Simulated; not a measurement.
# BaTaI6: a trial structure relaxed, part 3 of 3

Where does this trial cell of BaTaI6 go when cell and atoms are let free?

DFT PBE, scalar-relativistic, plane waves, PAW.

## (4) Changed: ecutwfc 44.1 Ry, xc_grid 4, pseudopotentials.kind paw, pseudopotentials.source jth

input.yaml

```yaml
crystal:
  lattice:
    - [0.0, 5.1721984135, 5.1721984135]
    - [5.1721984135, 0.0, 5.1721984135]
    - [5.1721984135, 5.1721984135, 0.0]
  atoms:
    - { symbol: Ba, position: [0.5, 0.5, 0.5] }
    - { symbol: Ta, position: [0.0, 0.0, 0.0] }
    - { symbol: I, position: [0.5, 0.0, 0.0] }
    - { symbol: I, position: [0.0, 0.5, 0.5] }
    - { symbol: I, position: [0.0, 0.5, 0.0] }
    - { symbol: I, position: [0.5, 0.0, 0.5] }
    - { symbol: I, position: [0.0, 0.0, 0.5] }
    - { symbol: I, position: [0.5, 0.5, 0.0] }
basis:
  ecutwfc: "44.1 Ry"
  xc_grid: 4
kpoints:
  mp_grid: { grid: [6, 6, 6] }
hamiltonian:
  xc: pbe
  pseudopotentials: { kind: paw, source: jth }
scf:
  occupations: { method: gaussian, width: 0.1 }
output:
  forces: true
  eigenvalues: true
  stress: true
```

On the command line:

```sh
$ dft run input.yaml --threads 1 --pin off --max-ram 2048MiB --backend cpu --events-out ev --progress --plain --runs-dir out
```

The log of the run, shortened:

```text
Warning: basis.ecutwfc = 600.0110667240353 eV is below the records' recommended 1290 eV, and the density's cutoff is lower with it unless basis.ecutrho_ratio is high enough to keep the records' density cutoff: compare with a run at a higher cutoff
Warning: <dir> the checks of this Ba dataset prove no rule for summing its radial tables, as where they were carried onto another mesh than they were made on, and Gregory's rule is taken, under which a leading mesh point left out moves its sums only by what lay on the interval it spanned. [...]
Warning: <dir> the checks of this Ta dataset prove no rule for summing its radial tables, as where they were carried onto another mesh than they were made on, and Gregory's rule is taken, under which a leading mesh point left out moves its sums only by what lay on the interval it spanned. [...]
Warning: <dir> the checks of this I dataset prove no rule for summing its radial tables, as where they were carried onto another mesh than they were made on, and Gregory's rule is taken, under which a leading mesh point left out moves its sums only by what lay on the interval it spanned. [...]
Warning: RAYON_NUM_THREADS=1 ignored (pool sized by the plan → 1); use --threads N
[...]
SCF iter  10: F=-46757.688560 eV  HF=-46757.688560 eV  |F-HF|=4.05e-8  |Δ(HF+E_count)|=   2.62e-8  Δρ=3.05e-6  dr2=6.29e-8  ethr=1.54e-10  ⟨swp⟩=13.6  Hψ=3728  notcnv=0
[...]
SCF converged after 10 iterations
Free energy (F): -46757.688560 eV
[...]
E sigma→0 (E₀):  -46757.638760 eV
Entropy (-TS):   -0.099600 eV (-12.450 meV/atom)
Fermi energy:    6.732170 eV
[...]
--- Forces (eV/Å), atoms counted from 1 ---
  atom   1  Ba     0.00000000    -0.00000000     0.00000000
  atom   2  Ta    -0.00000000     0.00000000     0.00000000
  atom   3  I      0.00000000    -0.00000000    -0.00000000
  atom   4  I      0.00000000    -0.00000000     0.00000000
  atom   5  I      0.00000000    -0.00000000    -0.00000000
  atom   6  I      0.00000000    -0.00000000    -0.00000000
  atom   7  I      0.00000000    -0.00000000     0.00000000
  atom   8  I      0.00000000    -0.00000000     0.00000000
[...]
--- Stress (GPa, compression-positive) ---
        0.129249      -0.000000       0.000000
        0.000000       0.129249       0.000000
        0.000000       0.000000       0.129249
  P = ⅓ Tr σ = 0.1292 GPa (1.292 kbar)
--- Band table (eV; the first three rows and the last of 16) ---
[...]
```

It took 16 s on 1 thread of Arm Neoverse V2, shared host; peak memory 1.2 GiB.

| run | ending | energy change | pressure (GPa) | gap (eV) | force (eV/Å) | cycles | time |
| --- | --- | --- | --- | --- | --- | --- | --- |
| step 3 | converged | - | 0.0 | 0.00 | 0.00 | - | 2.3 min |
| variant | converged | not comparable | 0.1 | 0.00 | 0.00 | 10 | 16 s |

After a change of potentials the difference of the totals has no physical meaning; pressure, gap, moments and forces, where computed, barely move. The cutoff is under what these potentials recommend, as the log warns, so basis error is mixed in.

## (5) Relaxation repeated from the relaxed cell

input.yaml

```yaml
crystal:
  lattice:
    - [0.0, 5.1721984135, 5.1721984135]
    - [5.1721984135, 0.0, 5.1721984135]
    - [5.1721984135, 5.1721984135, 0.0]
  atoms:
    - { symbol: Ba, position: [0.5, 0.5, 0.5] }
    - { symbol: Ta, position: [0.0, 0.0, 0.0] }
    - { symbol: I, position: [0.5, 0.0, 0.0] }
    - { symbol: I, position: [0.0, 0.5, 0.5] }
    - { symbol: I, position: [0.0, 0.5, 0.0] }
    - { symbol: I, position: [0.5, 0.0, 0.5] }
    - { symbol: I, position: [0.0, 0.0, 0.5] }
    - { symbol: I, position: [0.5, 0.5, 0.0] }
basis:
  ecutwfc: 420
kpoints:
  mp_grid: { grid: [6, 6, 6] }
hamiltonian:
  xc: pbe
scf:
  occupations: { method: gaussian, width: 0.1 }
output:
  forces: true
  stress: true
  eigenvalues: true
  write_density: true
  write_potential: true
  elf: true
  volumetric_format: npy
relax:
  adjacent_minimum: "off"
  f_tol: 0.01
  max_steps: 80
  cell: { stress_tol: 0.05 }
```

On the command line:

```sh
$ dft run input.yaml --threads 1 --pin off --max-ram 2048MiB --backend cpu --events-out ev --progress --plain --runs-dir out
```

The log of the run, shortened:

```text
Warning: RAYON_NUM_THREADS=1 ignored (pool sized by the plan → 1); use --threads N
[...]
Pseudopotentials: kind: paw
Pseudopotential: Ba, paw, valence charge 10, recommended cutoff 420 eV (normal), Ba.paw
Pseudopotential: Ta, paw, valence charge 13, recommended cutoff 420 eV (normal), Ta.paw
Pseudopotential: I, paw, valence charge 17, recommended cutoff 420 eV (normal), I.paw
Functional definition: PBE
[...]
Crystal: 8 atoms, lattice volume = 276.730 Å³
[...]
  atoms:
    - { symbol: Ba, position: [0.49999999999999994, 0.49999999999999994, 0.49999999999999994] }
    - { symbol: Ta, position: [0.0, 0.0, 0.0] }
    - { symbol: I, position: [0.49999999999999994, 0.0, 0.0] }
    - { symbol: I, position: [0.0, 0.49999999999999994, 0.4999999999999999] }
    - { symbol: I, position: [0.0, 0.49999999999999994, 0.0] }
    - { symbol: I, position: [0.49999999999999994, 0.0, 0.4999999999999999] }
    - { symbol: I, position: [0.0, 0.0, 0.49999999999999994] }
    - { symbol: I, position: [0.49999999999999994, 0.49999999999999994, 0.0] }
```

It took 52 s on 1 thread of Arm Neoverse V2, shared host; peak memory 0.74 GiB.

Relaxation path:

| step | E - E(step 1) (eV/cell) | largest force component (eV/Å) | pressure (GPa) | volume (Å³) |
| --- | --- | --- | --- | --- |
| 1 | 0.0000 | 0.0000 | -0.03 | 276.73 |
| 2 | 0.0000 | 0.0000 | -0.03 | 276.73 |

Step 1 is the start. Step 2 repeats the geometry before it on a plane-wave basis chosen anew for that cell, so its energy need not be comparable with the rows above.

Lengths and angles in the start's conventional setting:

|  | before | after | change |
| --- | --- | --- | --- |
| a (Å) | 10.344 | 10.344 | 0.0 % |
| b (Å) | 10.344 | 10.344 | 0.0 % |
| c (Å) | 10.344 | 10.344 | 0.0 % |
| volume (Å³/atom) | 34.59 | 34.59 | 0.0 % |
| shortest distance (Å) | 3.657 | 3.657 | 0.0 % |
| space group (0.01 Å) | Fm-3m | Fm-3m | same |

Forces and stress were held to the start's 48 operations: a distortion of lower symmetry was not tested.

The maps below are laid out on this run's own conventional cell (a, b, c = 10.344, 10.344, 10.344 Å).

Density in a lattice plane of the grid's cell (edges 10.34 and 10.34 Å, at 0.000 of the third edge), which holds Ba and Ta and I.

Values in e/Å³, 12 rows by 12 columns:
```
 1.33  0.23  0.08  0.09  0.07  0.36  1.10  0.36  0.07  0.09  0.08  0.23
 0.06  0.08  0.37  1.01  0.41  0.07  0.05  0.07  0.41  1.01  0.37  0.08
 0.02  0.09  1.01 18.52  1.01  0.09  0.02  0.09  1.01 18.52  1.01  0.09
 0.05  0.07  0.41  1.01  0.37  0.08  0.06  0.08  0.37  1.01  0.41  0.07
 1.10  0.36  0.07  0.09  0.08  0.23  1.33  0.23  0.08  0.09  0.07  0.36
 0.18  1.10  0.05  0.02  0.06  1.33  3.08  1.33  0.06  0.02  0.05  1.10
 1.10  0.36  0.07  0.09  0.08  0.23  1.33  0.23  0.08  0.09  0.07  0.36
 0.05  0.07  0.41  1.01  0.37  0.08  0.06  0.08  0.37  1.01  0.41  0.07
 0.02  0.09  1.01 18.52  1.01  0.09  0.02  0.09  1.01 18.52  1.01  0.09
 0.06  0.08  0.37  1.01  0.41  0.07  0.05  0.07  0.41  1.01  0.37  0.08
 1.33  0.23  0.08  0.09  0.07  0.36  1.10  0.36  0.07  0.09  0.08  0.23
 3.08  1.33  0.06  0.02  0.05  1.10  0.18  1.10  0.05  0.02  0.06  1.33
```
Columns run along the first of these edges and rows up along the second, over one cell in 12 and 12 even steps from the bottom left corner. Atoms in the plane (fractional): Ba at (0.00, 0.50), Ba at (0.50, 0.00), Ta at (0.00, 0.00), Ta at (0.50, 0.50), I at (0.25, 0.25), I at (0.75, 0.75), I at (0.25, 0.75), I at (0.75, 0.25).

ELF in the same plane.

Ten even steps from '0' (0.02) to '9' (0.87):
```
773111000398589300011137
321334552048984025543312
112577788400100488777521
002775468830003876457720
003762726730003762826730
003886457720002775467830
100488777521112577788400
984025543312321334552048
589300011137773111000398
039600001166066110000693
589300011137773111000398
984025543312321334552048
100488777521112577788400
003876457720002775468830
003762826730003762726730
002775467830003886457720
112577788400100488777521
321334552048984025543312
773111000398589300011137
066110000693039600001166
```
Columns run along the first of these edges and rows up along the second, over one cell in 24 and 20 even steps from the bottom left corner. Atoms in the plane (fractional): Ba at (0.00, 0.50), Ba at (0.50, 0.00), Ta at (0.00, 0.00), Ta at (0.50, 0.50), I at (0.25, 0.25), I at (0.75, 0.75), I at (0.25, 0.75), I at (0.75, 0.25).

Both are smooth fields of the valence electrons: close to the nuclei they are not physical.

Maxima of ELF outside the ion cores: 0.80 beside I, off the lines to its neighbours, 1.3 Å from I.

## (6) What came out

What follows sums up all 3 parts. Changes of volume or cell count from the first structure of part 1.

```
                              quantity                                                                         value
symmetry at the end (tolerance 0.05 Å)                                                   space group Fm-3m (No. 225)
                     conventional cell  a = 10.344 Å, b = 10.344 Å, c = 10.344 Å, α = 90.00°, β = 90.00°, γ = 90.00°
                                volume                                                                 34.59 Å³/atom
              energy over the elements                                                                 +0.18 eV/atom
                       gap on the mesh                                                                  none (metal)
```

The space group Fm-3m (No. 225) is kept, and the volume per atom shrinks by 13.9 % from the first guess. With a positive formation energy it can't be a ground state. No finished test with a distortion of lower symmetry is shown, so the end may be a saddle point. Spin-orbit coupling is left out for I, Ta. Spin polarisation is off in the runs that give these values; a magnetic solution could lie lower.
